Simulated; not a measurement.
## Molecular dynamics of Ba₅Ga₆H₂

input.yaml

```yaml
accuracy: low
crystal:
  lattice:
    - [7.885553, 0.0, 0.0]
    - [-3.942777, 6.82909, 0.0]
    - [0.0, 0.0, 14.612779]
  atoms:
    - { symbol: Ba, position: [0.70789003, 0.06026315, 0.75120837] }
    - { symbol: Ba, position: [1.06441863, 0.69502389, 0.77211917] }
    - { symbol: Ba, position: [0.35056978, 0.3339403, 0.77264806] }
    - { symbol: Ba, position: [0.96630327, 0.30002617, 0.23464729] }
    - { symbol: Ba, position: [0.35559722, 0.03438094, 0.26702181] }
    - { symbol: Ba, position: [0.67865314, 0.67409603, 0.27765294] }
    - { symbol: Ba, position: [0.69618674, 0.31879345, 0.50710102] }
    - { symbol: Ba, position: [0.61235372, 0.3165459, 0.01346748] }
    - { symbol: Ba, position: [-0.00424833, 0.02498123, 0.49018825] }
    - { symbol: Ba, position: [-0.02140184, -0.01491555, 1.01678463] }
    - { symbol: Ga, position: [0.1208553, 0.44896184, 0.56596654] }
    - { symbol: Ga, position: [0.51224351, 0.63918295, 0.57715888] }
    - { symbol: Ga, position: [0.27943057, 0.85659074, 0.5849] }
    - { symbol: Ga, position: [0.51015516, 0.8314192, 0.1419126] }
    - { symbol: Ga, position: [0.36207886, 0.47616885, 0.09950696] }
    - { symbol: Ga, position: [0.08698102, 0.62651756, 0.09380636] }
    - { symbol: Ga, position: [0.13424051, 0.45964814, 0.95600125] }
    - { symbol: Ga, position: [0.54742944, 0.68948654, 0.94758827] }
    - { symbol: Ga, position: [0.36160186, 0.86545781, 0.96893031] }
    - { symbol: Ga, position: [0.48506522, 0.86946235, 0.44813556] }
    - { symbol: Ga, position: [0.34333085, 0.45200768, 0.41007514] }
    - { symbol: Ga, position: [0.11144156, 0.63374945, 0.41392709] }
    - { symbol: H, position: [-0.00879281, -0.02466903, 0.80713289] }
    - { symbol: H, position: [-0.00466693, -9.041e-05, 0.30703806] }
    - { symbol: H, position: [0.76625148, 0.39218069, 0.77221621] }
    - { symbol: H, position: [0.67644167, 0.34995395, 0.18052721] }
basis:
  ecutwfc: 420.0
kpoints:
  mp_grid: { grid: [2, 2, 1] }
hamiltonian:
  xc: pbe
scf:
  occupations: { method: fermi_dirac, width: 0.05 }
  lower_state_search: "off"
md:
  timestep: 0.5
  n_steps: 350
  ensemble: nvt_nose_hoover
  temperature: 1440.0
  initial_velocities: maxwell_boltzmann
  seed: 473689
  nose_hoover: { tau: 50.0, chain_length: 5 }
```

Run as:

```bash
$ dft run input.yaml --threads 4 --pin off --max-ram 10240MiB --backend cpu --events-out ev --progress --plain --runs-dir out
```

It goes on from the last frame of an earlier run, with new velocities.

Output, in part (step lines):

```
md step     0: t =     0.00 fs  T =  1440.0 K  F+E_penalty+E_count = -104964.25600073 eV  E_kin = 4.653360 eV  conserved = -104959.60264077 eV  (11 SCF iters)
md step     1: t =     0.50 fs  T =  1431.7 K  F+E_penalty+E_count = -104964.22920736 eV  E_kin = 4.626592 eV  conserved = -104959.60261625 eV  (8 SCF iters)
md step     2: t =     1.00 fs  T =  1422.8 K  F+E_penalty+E_count = -104964.20043264 eV  E_kin = 4.597852 eV  conserved = -104959.60258707 eV  (8 SCF iters)
md step     3: t =     1.50 fs  T =  1413.5 K  F+E_penalty+E_count = -104964.17012295 eV  E_kin = 4.567591 eV  conserved = -104959.60255540 eV  (8 SCF iters)
md step     4: t =     2.00 fs  T =  1403.8 K  F+E_penalty+E_count = -104964.13876942 eV  E_kin = 4.536304 eV  conserved = -104959.60252296 eV  (8 SCF iters)
md step     5: t =     2.50 fs  T =  1393.9 K  F+E_penalty+E_count = -104964.10688129 eV  E_kin = 4.504505 eV  conserved = -104959.60249004 eV  (3 SCF iters)
md step     6: t =     3.00 fs  T =  1384.1 K  F+E_penalty+E_count = -104964.07495965 eV  E_kin = 4.472699 eV  conserved = -104959.60245882 eV  (3 SCF iters)
md step     7: t =     3.50 fs  T =  1374.4 K  F+E_penalty+E_count = -104964.04347373 eV  E_kin = 4.441359 eV  conserved = -104959.60243163 eV  (3 SCF iters)
[... lines left out ...]
```

The steps, from the saved trajectory:

| time (fs) | T (K) | potential energy less start (eV) | conserved less start (meV/atom) |
| --- | --- | --- | --- |
| 0 | 1440 | 0.000 | 0.00 |
| 5.5 | 1339 | 0.327 | 0.01 |
| 11 | 1289 | 0.497 | 0.01 |
| 16.5 | 1274 | 0.563 | 0.00 |
| 22 | 1194 | 0.854 | 0.01 |
| 27.5 | 1170 | 0.976 | 0.01 |
| 33 | 1249 | 0.789 | 0.00 |
| 38.5 | 1232 | 0.933 | 0.00 |
| 44 | 1185 | 1.195 | 0.02 |
| 49.5 | 1337 | 0.842 | 0.00 |
| 55 | 1492 | 0.524 | 0.00 |
| 60.5 | 1554 | 0.531 | 0.00 |
| 66 | 1526 | 0.836 | 0.02 |
| 71.5 | 1640 | 0.689 | 0.01 |
| 77 | 1791 | 0.435 | 0.00 |
| 82.5 | 1737 | 0.828 | 0.00 |
| 88 | 1611 | 1.414 | 0.03 |
| 93.5 | 1645 | 1.465 | 0.01 |
| 99 | 1642 | 1.623 | 0.02 |
| 104.5 | 1645 | 1.744 | 0.01 |
| 110 | 1553 | 2.152 | 0.00 |
| 115.5 | 1504 | 2.409 | 0.03 |
| 121 | 1655 | 2.021 | -0.01 |
| 126.5 | 1576 | 2.362 | 0.01 |
| 132 | 1432 | 2.901 | 0.03 |
| 137.5 | 1390 | 3.112 | 0.02 |
| 143 | 1459 | 2.970 | 0.02 |
| 148.5 | 1608 | 2.585 | 0.01 |
| 154 | 1658 | 2.520 | -0.01 |
| 159.5 | 1549 | 2.961 | 0.03 |
| 165 | 1579 | 2.952 | 0.01 |
| 170.5 | 1599 | 2.973 | 0.00 |

The run went to its last step. The conserved energy stayed within 0.042 meV per atom of its start (net change 0.022 meV per atom), so the integration is sound. A run of 0.17 ps of so small a system gives no equilibrium averages. Limits of this set-up: low accuracy level.

Mean squared displacements from the first frame to the last, about the centre of mass: Ba 0.63 Å², Ga 0.55 Å², H 0.56 Å².

Last frame:

```xyz
26
Lattice="7.8856 0.0000 0.0000 -3.9428 6.8291 0.0000 0.0000 0.0000 14.6128" Properties=species:S:1:pos:R:3
Ba 5.231 0.261 11.069
Ba 5.194 4.944 11.470
Ba 0.983 2.745 10.764
Ba 6.241 1.672 4.189
Ba 2.207 0.007 3.675
Ba 3.757 4.508 3.743
Ba 3.653 2.323 8.376
Ba 3.684 2.470 0.907
Ba 0.226 -0.663 7.345
Ba -0.022 -0.130 14.497
Ga -0.754 2.919 8.240
Ga 1.655 4.894 8.737
Ga -0.605 5.775 7.888
Ga 0.896 6.169 0.697
Ga 0.263 2.820 1.590
Ga -1.813 4.517 1.315
Ga -0.909 3.399 13.755
Ga 1.625 4.312 13.696
Ga -0.676 6.075 13.581
Ga 1.103 5.997 5.742
Ga 1.246 3.502 6.469
Ga -1.262 4.394 6.116
H -0.251 -0.238 11.067
H 0.098 0.002 4.891
H 4.367 3.068 10.641
H 3.476 2.160 3.402
```

Time of the run: 30 min on 4 threads of Intel(R) Xeon(R) Platinum 8259CL CPU @ 2.50GHz (Skylake/Cascade Lake), with other jobs on the host, peak memory 3.1 GiB.
